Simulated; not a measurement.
# B3Ru2: a trial structure relaxed, part 2 of 3

Aim: relax B3Ru2 from this start, structure reported for this formula (P6_3/mmc, No. 194), and see where it ends.

DFT PBE, scalar-relativistic, plane waves, PAW.

## Step 4: Full relaxation

File input.yaml:

```yaml
crystal:
  lattice:
    - [2.9186979686, 0.0, 0.0]
    - [-1.4593489843, 2.5276665868, 0.0]
    - [0.0, 0.0, 12.807367419]
  atoms:
    - { symbol: B, position: [0.3333333333, 0.6666666667, 0.9693871522] }
    - { symbol: B, position: [0.6666666667, 0.3333333333, 0.4693871522] }
    - { symbol: B, position: [0.3333333333, 0.6666666667, 0.5306128478] }
    - { symbol: B, position: [0.6666666667, 0.3333333333, 0.0306128478] }
    - { symbol: B, position: [0.3333333333, 0.6666666667, 0.75] }
    - { symbol: B, position: [0.6666666667, 0.3333333333, 0.25] }
    - { symbol: Ru, position: [0.3333333333, 0.6666666667, 0.139934679] }
    - { symbol: Ru, position: [0.6666666667, 0.3333333333, 0.639934679] }
    - { symbol: Ru, position: [0.3333333333, 0.6666666667, 0.360065321] }
    - { symbol: Ru, position: [0.6666666667, 0.3333333333, 0.860065321] }
basis:
  ecutwfc: 420
kpoints:
  mp_grid: { grid: [12, 12, 4] }
hamiltonian:
  xc: pbe
scf:
  occupations: { method: gaussian, width: 0.1 }
output:
  forces: true
  stress: true
  eigenvalues: true
relax:
  adjacent_minimum: "off"
  f_tol: 0.01
  max_steps: 80
  cell: { stress_tol: 0.05 }
```

Started as:

```
> dft run input.yaml --threads 1 --pin off --max-ram 2560MiB --backend cpu --events-out ev --progress --plain --runs-dir out
```

Log:

```text
Warning: RAYON_NUM_THREADS=1 ignored (pool sized by the plan → 1); use --threads N
Engine: dft, aarch64-unknown-linux-gnu
Pseudopotentials: kind: paw
Pseudopotential: B, paw, valence charge 3, recommended cutoff 420 eV (normal), B.paw
Pseudopotential: Ru, paw, valence charge 16, recommended cutoff 420 eV (normal), Ru.paw
Functional definition: PBE
  parameter kappa = 0.804
  parameter beta = 0.06672455060314922
  exchange = pbe_x(kappa = kappa, mu = beta*pi^2/3)
  correlation = pbe_c(beta = beta)
Crystal: 10 atoms, lattice volume = 94.486 Å³
Basis set: ecut = 420 eV, 1831 PW (Γ), exchange–correlation on 40×40×180 points (8 copies of the dense FFT grid, shifted against one another)
Bands: 51, of which v1, the nominal top of the filled ones, is band 41 counted from 1 (40 counted from 0)
Symmetry: 24 space group operations
Space group: P63/mmc (ITA 194), of the structure as read, at distance tolerance 4.6e-5 Å
k-points: 57 of 576
Non-local potential: B, projectors of the file, l = 0: 2, l = 1: 2, l = 2: 1
Non-local potential: Ru, projectors of the file, l = 0: 3, l = 1: 2, l = 2: 2, l = 3: 1
PAW form: soft (Blöchl's): semilocal exchange-correlation on the pseudo side does not see the compensation charge
PAW one-centre angular grid: B, 110 points (default); XC on 64 Gauss nodes
PAW one-centre angular grid: Ru, 590 points (default); XC on 64 Gauss nodes
Initial density: superposition of atomic densities (neutral atoms: chi_scale 0, normalization atom), corrected by the library's trained network
Initial wavefunctions: pseudopotential atomic-orbital guess
Functional: x = pbe(κ = 0.804, μ = 0.2195149727645171), c = pbe(β = 0.06672455060314922)
SCF iter   1: F=—  HF=-24453.547693 eV  |F-HF|=—  |Δ(HF+E_count)|=         —  Δρ=8.27e-3  dr2=1.69e-2  ethr=1.77e-3  ⟨swp⟩=5.6  Hψ=10518  notcnv=0  defer=46
preconditioner: auto → Kerker (q_TF=auto, 2.665 Å⁻¹)  [metal: Δε(μ)=0.062 eV  Ē_g=7.701 eV  σ=0.100 eV  W_gap=0.34  n_scr=28 (ndim 8)  ℏωp=27.0 eV  f_vac=0.000  D(μ)=3.00/eV (n_scr^D=8)]
SCF iter   2: F=—  HF=-24453.549993 eV  |F-HF|=—  |Δ(HF+E_count)|=   2.30e-3  Δρ=4.51e-3  dr2=5.15e-3  ethr=2.06e-5  ⟨swp⟩=1.7  Hψ=3740  notcnv=0  defer=48
SCF iter   3: F=—  HF=-24453.551623 eV  |F-HF|=—  |Δ(HF+E_count)|=   1.63e-3  Δρ=5.08e-4  dr2=8.98e-5  ethr=6.29e-6  ⟨swp⟩=2.6  Hψ=5160  notcnv=0  defer=48
SCF iter   4: F=—  HF=-24453.551572 eV  |F-HF|=—  |Δ(HF+E_count)|=   5.10e-5  Δρ=8.11e-5  dr2=5.94e-6  ethr=1.10e-7  ⟨swp⟩=2.3  Hψ=4966  notcnv=0  defer=48
SCF iter   5: F=—  HF=-24453.551572 eV  |F-HF|=—  |Δ(HF+E_count)|=   2.08e-7  Δρ=2.43e-5  dr2=6.77e-7  ethr=7.25e-9  ⟨swp⟩=2.4  Hψ=4017  notcnv=0  defer=48
SCF iter   6: F=-24453.551572 eV  HF=-24453.551572 eV  |F-HF|=2.55e-9  |Δ(HF+E_count)|=   7.12e-8  Δρ=5.02e-6  dr2=1.55e-8  ethr=1.22e-10  ⟨swp⟩=9.0  Hψ=12430  notcnv=0
SCF 1 converged in 6 iterations: F = -24453.551572 eV  dr2 = 1.55e-8
relax step   1: F+E_penalty+E_count = -24453.55157194 eV  Δ(F+E_penalty+E_count) = +0.000e0 eV  max|allowed force component| = 2.221e-2 eV/Å  Δτ_max = 0.0000 Å  P = +0.237 GPa  Ω = 94.486 Å³  (6 SCF iters, dr2 threshold 1.00e-7 eV, accepted)
Crystal: 10 atoms, lattice volume = 94.550 Å³
Initial density: handed on by an earlier stage of this run
Initial wavefunctions: those handed on with the density
iter 1 solved again at ethr=6.63e-8 eV; its pass at ethr=3.10e-3 eV (dr2=5.44e-5 eV) is discarded
SCF iter   1: F=—  HF=-24453.551689 eV  |F-HF|=—  |Δ(HF+E_count)|=         —  Δρ=2.30e-4  dr2=5.66e-5  ethr=6.63e-8  ⟨swp⟩=2.1  Hψ=11932  notcnv=0
preconditioner: auto → Kerker (q_TF=auto, 2.664 Å⁻¹)  [metal: Δε(μ)=0.066 eV  Ē_g=7.698 eV  σ=0.100 eV  W_gap=0.36  n_scr=28 (ndim 8)  ℏωp=27.0 eV  f_vac=0.000  D(μ)=2.92/eV (n_scr^D=8)]
SCF iter   2: F=—  HF=-24453.551612 eV  |F-HF|=—  |Δ(HF+E_count)|=   7.71e-5  Δρ=1.20e-4  dr2=1.51e-5  ethr=6.63e-8  ⟨swp⟩=1.1  Hψ=2915  notcnv=0
SCF iter   3: F=—  HF=-24453.551608 eV  |F-HF|=—  |Δ(HF+E_count)|=   4.10e-6  Δρ=2.27e-5  dr2=6.73e-7  ethr=1.84e-8  ⟨swp⟩=2.1  Hψ=3897  notcnv=0
iter 4 did not close the SCF: its close was put off for the readings that it lacked (scf_convergence_deferred on its scf_iter line)
SCF iter   4: F=-24453.551608 eV  HF=-24453.551608 eV  |F-HF|=8.64e-9  |Δ(HF+E_count)|=   1.99e-7  Δρ=4.97e-6  dr2=2.17e-8  ethr=8.20e-10  ⟨swp⟩=2.0  Hψ=3989  notcnv=0
iter 5 did not close the SCF: its close was put off for the readings that it lacked (scf_convergence_deferred on its scf_iter line)
SCF iter   5: F=-24453.551608 eV  HF=-24453.551608 eV  |F-HF|=3.64e-11  |Δ(HF+E_count)|=   3.61e-9  Δρ=1.03e-6  dr2=7.19e-10  ethr=2.65e-11  ⟨swp⟩=2.0  Hψ=5089  notcnv=0
SCF iter   6: F=-24453.551608 eV  HF=-24453.551608 eV  |F-HF|=7.28e-12  |Δ(HF+E_count)|=  8.37e-11  Δρ=2.14e-7  dr2=3.78e-11  ethr=1.00e-12  ⟨swp⟩=1.1  Hψ=7746  notcnv=0
SCF 2 converged in 6 iterations: F = -24453.551608 eV  dr2 = 3.78e-11
relax step   2: F+E_penalty+E_count = -24453.55160806 eV  Δ(F+E_penalty+E_count) = -3.611e-5 eV  max|allowed force component| = 1.368e-2 eV/Å  Δτ_max = 0.0007 Å  P = -0.013 GPa  Ω = 94.550 Å³  energy of the carried Pulay correction = -7.699e-5 eV  (6 SCF iters, dr2 threshold 4.94e-7 eV, accepted)
Crystal: 10 atoms, lattice volume = 94.558 Å³
iter 1 solved again at ethr=4.95e-9 eV; its pass at ethr=3.10e-3 eV (dr2=4.06e-6 eV) is discarded
SCF iter   1: F=—  HF=-24453.551690 eV  |F-HF|=—  |Δ(HF+E_count)|=         —  Δρ=6.36e-5  dr2=4.23e-6  ethr=4.95e-9  ⟨swp⟩=2.2  Hψ=11768  notcnv=0
preconditioner: auto → Kerker (q_TF=auto, 2.664 Å⁻¹)  [metal: Δε(μ)=0.066 eV  Ē_g=7.697 eV  σ=0.100 eV  W_gap=0.36  n_scr=28 (ndim 8)  ℏωp=27.0 eV  f_vac=0.000  D(μ)=2.93/eV (n_scr^D=8)]
SCF iter   2: F=—  HF=-24453.551622 eV  |F-HF|=—  |Δ(HF+E_count)|=   6.83e-5  Δρ=3.57e-5  dr2=1.50e-6  ethr=4.95e-9  ⟨swp⟩=1.0  Hψ=2907  notcnv=0
SCF iter   3: F=—  HF=-24453.551621 eV  |F-HF|=—  |Δ(HF+E_count)|=   4.68e-7  Δρ=4.98e-6  dr2=3.75e-8  ethr=1.83e-9  ⟨swp⟩=2.0  Hψ=4080  notcnv=0
iter 4 did not close the SCF: its close was put off for the readings that it lacked (scf_convergence_deferred on its scf_iter line)
SCF iter   4: F=-24453.551621 eV  HF=-24453.551621 eV  |F-HF|=1.06e-9  |Δ(HF+E_count)|=   1.19e-8  Δρ=1.65e-6  dr2=2.16e-9  ethr=4.57e-11  ⟨swp⟩=2.0  Hψ=5136  notcnv=0
iter 5 did not close the SCF: its close was put off for the readings that it lacked (scf_convergence_deferred on its scf_iter line)
SCF iter   5: F=-24453.551621 eV  HF=-24453.551621 eV  |F-HF|=1.93e-10  |Δ(HF+E_count)|=  2.69e-10  Δρ=4.85e-7  dr2=2.95e-10  ethr=2.63e-12  ⟨swp⟩=2.0  Hψ=4116  notcnv=0
SCF iter   6: F=-24453.551621 eV  HF=-24453.551621 eV  |F-HF|=1.46e-11  |Δ(HF+E_count)|=  4.37e-11  Δρ=1.22e-7  dr2=1.58e-11  ethr=1.00e-12  ⟨swp⟩=2.0  Hψ=7435  notcnv=0
SCF 3 converged in 6 iterations: F = -24453.551621 eV  dr2 = 1.58e-11
relax step   3: F+E_penalty+E_count = -24453.55162118 eV  Δ(F+E_penalty+E_count) = -1.312e-5 eV  max|allowed force component| = 7.382e-3 eV/Å  Δτ_max = 0.0003 Å  P = -0.029 GPa  Ω = 94.558 Å³  energy of the carried Pulay correction = -8.609e-5 eV  (6 SCF iters, dr2 threshold 2.39e-8 eV, accepted)
Initial wavefunctions: pseudopotential atomic-orbital guess (no wavefunctions were taken with the density)
iter 1 solved again at ethr=9.61e-8 eV; its pass at ethr=3.10e-3 eV (dr2=7.88e-5 eV) is discarded
SCF iter   1: F=—  HF=-24453.551760 eV  |F-HF|=—  |Δ(HF+E_count)|=         —  Δρ=8.92e-6  dr2=3.14e-9  ethr=9.61e-8  ⟨swp⟩=3.3  Hψ=18221  notcnv=0
eigensolver tolerance schedule: the retry pair's looser diagonalisation over-reported the residual by 25122.71 of it (diagonalisation noise at 3.52 of the residual, at the tolerance the schedule requests for it); recorded, not acted on — ethr = c·dr2/N_el stays at c = 1.0e-1
SCF iter   2: F=—  HF=-24453.551691 eV  |F-HF|=—  |Δ(HF+E_count)|=   6.94e-5  Δρ=4.45e-6  dr2=7.56e-10  ethr=3.82e-12  ⟨swp⟩=3.5  Hψ=7222  notcnv=0
iter 3 did not close the SCF: its close was put off for the readings that it lacked (scf_convergence_deferred on its scf_iter line)
SCF iter   3: F=-24453.551691 eV  HF=-24453.551691 eV  |F-HF|=3.05e-9  |Δ(HF+E_count)|=   4.06e-8  Δρ=1.19e-6  dr2=5.59e-11  ethr=1.00e-12  ⟨swp⟩=2.0  Hψ=5213  notcnv=0
iter 4 did not close the SCF: its close was put off for the readings that it lacked (scf_convergence_deferred on its scf_iter line)
SCF iter   4: F=-24453.551691 eV  HF=-24453.551691 eV  |F-HF|=7.28e-12  |Δ(HF+E_count)|=   3.05e-9  Δρ=8.47e-8  dr2=3.05e-12  ethr=1.00e-12  ⟨swp⟩=1.0  Hψ=2907  notcnv=0
iter 5 did not close the SCF: its close was put off for the readings that it lacked (scf_convergence_deferred on its scf_iter line)
SCF iter   5: F=-24453.551691 eV  HF=-24453.551691 eV  |F-HF|=7.28e-12  |Δ(HF+E_count)|=  7.28e-12  Δρ=1.80e-8  dr2=3.27e-13  ethr=1.00e-12  ⟨swp⟩=1.0  Hψ=2907  notcnv=0
iter 6 did not close the SCF: its close was put off for the readings that it lacked (scf_convergence_deferred on its scf_iter line)
SCF iter   6: F=-24453.551691 eV  HF=-24453.551691 eV  |F-HF|=0.00e0  |Δ(HF+E_count)|=  7.28e-12  Δρ=4.27e-9  dr2=1.76e-14  ethr=1.00e-12  ⟨swp⟩=1.0  Hψ=2907  notcnv=0
SCF iter   7: F=-24453.551691 eV  HF=-24453.551691 eV  |F-HF|=0.00e0  |Δ(HF+E_count)|=    0.00e0  Δρ=1.52e-9  dr2=1.74e-15  ethr=1.00e-12  ⟨swp⟩=1.0  Hψ=6053  notcnv=0
SCF 4 converged in 7 iterations: F = -24453.551691 eV  dr2 = 1.74e-15
relax step   4: F+E_penalty+E_count = -24453.55169069 eV  Δ(F+E_penalty+E_count) = -6.951e-5 eV  max|allowed force component| = 7.393e-3 eV/Å  Δτ_max = 0.0000 Å  P = -0.029 GPa  Ω = 94.558 Å³  stress off target by 3.30e-2 GPa  SCF on the basis re-selected at this cell (its energy is not comparable with the rows above)  (7 SCF iters)
basis re-selected at this cell: Δ(F+E_penalty+E_count) = -6.951e-5 eV, ΔP = +0.000 GPa vs the last step (what re-selecting the basis moved, of the pressure what is left beyond the Pulay correction that the steps carried, after the strain that the cell walked since its last selection, with what the two solves' SCF thresholds leave and, on support functions, any second-order correction that the steps lacked; it is no measure of the basis error at this ecutwfc). This SCF's stress stands 3.30e-2 GPa from its target on what of the cell is left free (relax.cell.stress_tol is 5.00e-2 GPa) and its largest allowed force component is 7.39e-3 eV/Å (relax.f_tol is 1.00e-2 eV/Å): within both
SCF converged after 7 iterations
Free energy (F): -24453.551691 eV
Harris-Foulkes:  -24453.551691 eV  (|F-HF|=0.00e0)
Internal energy: -24453.537053 eV  (E = F + TS)
E sigma→0 (E₀):  -24453.544372 eV
Entropy (-TS):   -0.014638 eV (-1.464 meV/atom)
Fermi energy:    18.397800 eV
--- Per-component energies (eV) ---
  E_band       = -369.614280
  E_kinetic    = 2348.842164
  E_local      = -6548.360011  (includes V_loc(G=0)·N_el)
  E_nonlocal   = 1439.025154
  E_hartree    = 2240.795390
  E_xc         = -957.722770
  E_vxc        = -1189.757088  (∫ρ·V_xc dr)
  E_paw        = -14313.605686  (= ΣΔE_a)
  E_vpaw       = -900.954444  (= ΣTr[D̂ρ^β])
  E_aug_tail   = -0.000833  (compensation charges beyond the density's cutoff)
  E_ewald      = -8662.510459
  E_smearing   = -0.014638  (= −TS)
  E_closure    = 0.000000  (closes the sum)
  Σ components = -24453.551691   (vs F -24453.551691, Δ=0.00e0)
--- Forces (eV/Å), atoms counted from 1 ---
  atom   1  B     -0.00000000     0.00000000     0.00739290
  atom   2  B     -0.00000000    -0.00000000     0.00739290
  atom   3  B      0.00000000     0.00000000    -0.00739290
  atom   4  B      0.00000000    -0.00000000    -0.00739290
  atom   5  B      0.00000000    -0.00000000     0.00000000
  atom   6  B     -0.00000000     0.00000000    -0.00000000
  atom   7  Ru     0.00000000    -0.00000000     0.00301944
  atom   8  Ru    -0.00000000     0.00000000     0.00301944
  atom   9  Ru    -0.00000000    -0.00000000    -0.00301944
  atom  10  Ru     0.00000000     0.00000000    -0.00301944
  max |Σ_I F_I| component: 4.16e-17 eV/Å
--- Stress (GPa, compression-positive) ---
       -0.033048       0.000000       0.000000
        0.000000      -0.033048       0.000000
        0.000000       0.000000      -0.020193
  P = ⅓ Tr σ = -0.0288 GPa (-0.288 kbar)
--- Band table (eV; the first three rows and the last of 57) ---
  k-point 0: bands = ["-54.9906", "-54.9903", "-54.9734", "-54.9731", "-25.3519", "-25.3393", "-25.1625", "-25.1494", "-24.7260", "-24.7260", "-24.7250", "-24.7250", "-24.7084", "-24.7084", "-24.7074", "-24.7074", "4.9230", "5.2310", "7.5848", "8.7760", "10.0445", "11.4194", "12.6136", "12.7618", "14.5642", "14.6266", "14.6266", "14.6952", "14.6952", "14.9643", "14.9643", "15.0025", "15.1908", "15.1908", "15.3815", "15.3815", "16.0587", "16.0587", "16.4182", "16.4182", "17.1939", "17.1939", "19.5449", "19.7196", "21.0991", "21.0991", "21.6503", "21.6503", "22.5653", "23.2324", "23.7987"]
  k-point 1: bands = ["-54.9905", "-54.9903", "-54.9734", "-54.9731", "-25.3502", "-25.3413", "-25.1605", "-25.1512", "-24.7259", "-24.7259", "-24.7252", "-24.7252", "-24.7082", "-24.7082", "-24.7075", "-24.7075", "4.9611", "5.1771", "7.7234", "8.5222", "10.3159", "11.2381", "12.6545", "12.7516", "14.6329", "14.6397", "14.6397", "14.6899", "14.6899", "14.9423", "14.9741", "14.9741", "15.1110", "15.1110", "15.4956", "15.4956", "15.9110", "15.9110", "16.5944", "16.5944", "17.1035", "17.1035", "19.5677", "19.6907", "21.1833", "21.1833", "21.5722", "21.5722", "22.6622", "23.1327", "23.8753"]
  k-point 2: bands = ["-54.9904", "-54.9904", "-54.9732", "-54.9732", "-25.3459", "-25.3459", "-25.1557", "-25.1557", "-24.7255", "-24.7255", "-24.7255", "-24.7255", "-24.7079", "-24.7079", "-24.7079", "-24.7079", "5.0615", "5.0615", "8.0807", "8.0807", "10.8084", "10.8084", "12.7163", "12.7163", "14.6686", "14.6686", "14.6686", "14.6686", "14.7918", "14.7918", "15.0195", "15.0195", "15.0195", "15.0195", "15.6928", "15.6928", "15.6928", "15.6928", "16.8739", "16.8739", "16.8739", "16.8739", "19.6263", "19.6263", "21.3807", "21.3807", "21.3807", "21.3807", "22.8961", "22.8961", "24.0853"]
  k-point 56: bands = ["-54.9428", "-54.9428", "-54.9261", "-54.9261", "-25.2755", "-25.2755", "-25.0953", "-25.0953", "-25.0003", "-25.0003", "-24.9811", "-24.9811", "-24.9785", "-24.9785", "-24.9569", "-24.9569", "9.6955", "9.6955", "9.8243", "9.8243", "10.7673", "10.7673", "10.8402", "10.8402", "12.6964", "12.6964", "12.7231", "12.7231", "13.5673", "13.5673", "13.8797", "13.8797", "15.1165", "15.1165", "15.8339", "15.8339", "15.9723", "15.9723", "17.8231", "17.8231", "18.7300", "18.7300", "19.0657", "19.0657", "20.8218", "20.8218", "21.5087", "21.5087", "22.1920", "22.1920", "24.2212"]
--- Relaxed structure (3 steps of the walk, 3 accepted, 1 SCFs on fresh bases) ---
  F+E_penalty+E_count = -24453.55169069 eV   max|allowed force component| = 7.393e-3 eV/Å   (the final SCF, on the basis selected at the relaxed cell)
  cell:  # Å, volume = 94.5576 Å³
    - [2.9188708828627683, 0.0, -3.7554548783107836e-20]
    - [-1.4594354414313842, 2.5278163349258698, 1.8777274391553846e-20]
    - [-1.6479091351441987e-19, -3.610379251227581e-34, 12.815514491669225]
  atoms:
    - { symbol: B, position: [0.3333333333333333, 0.6666666666666666, 0.9694616773191894] }
    - { symbol: B, position: [0.6666666666666667, 0.3333333333333333, 0.4694616773191892] }
    - { symbol: B, position: [0.3333333333333333, 0.6666666666666666, 0.5305383226808109] }
    - { symbol: B, position: [0.6666666666666667, 0.3333333333333333, 0.030538322680810876] }
    - { symbol: B, position: [0.3333333333333333, 0.6666666666666666, 0.75] }
    - { symbol: B, position: [0.6666666666666667, 0.3333333333333333, 0.25] }
    - { symbol: Ru, position: [0.3333333333333333, 0.6666666666666666, 0.13992143133957607] }
    - { symbol: Ru, position: [0.6666666666666667, 0.3333333333333333, 0.6399214313395762] }
    - { symbol: Ru, position: [0.3333333333333333, 0.6666666666666666, 0.360078568660424] }
    - { symbol: Ru, position: [0.6666666666666667, 0.3333333333333333, 0.8600785686604241] }
```

Run time: 60 s. Hardware: 1 thread of Arm Neoverse V2, shared host; peak memory 0.48 GiB.

Relaxation path:

| step | energy from step 1 (eV/cell) | largest force component (eV/Å) | pressure (GPa) | volume (Å³) |
| --- | --- | --- | --- | --- |
| 1 | 0.0000 | 0.0222 | 0.24 | 94.49 |
| 2 | 0.0000 | 0.0137 | -0.01 | 94.55 |
| 3 | 0.0000 | 0.0074 | -0.03 | 94.56 |
| 4 | -0.0001 | 0.0074 | -0.03 | 94.56 |

Step 1 is the start. Step 4 repeats the geometry before it on a plane-wave basis chosen anew for that cell, so its energy need not be comparable with the rows above.

|  | before | after | change |
| --- | --- | --- | --- |
| a (Å) | 2.919 | 2.919 | 0.0 % |
| b (Å) | 2.919 | 2.919 | 0.0 % |
| c (Å) | 12.807 | 12.816 | +0.1 % |
| volume (Å³/atom) | 9.45 | 9.46 | +0.1 % |
| shortest distance (Å) | 1.859 | 1.858 | 0.0 % |
| space group (0.01 Å) | P6_3/mmc | P6_3/mmc | same |

The run keeps the 24 symmetry operations of the start, so it could not have lowered the symmetry.

[end of part 2 of 3]
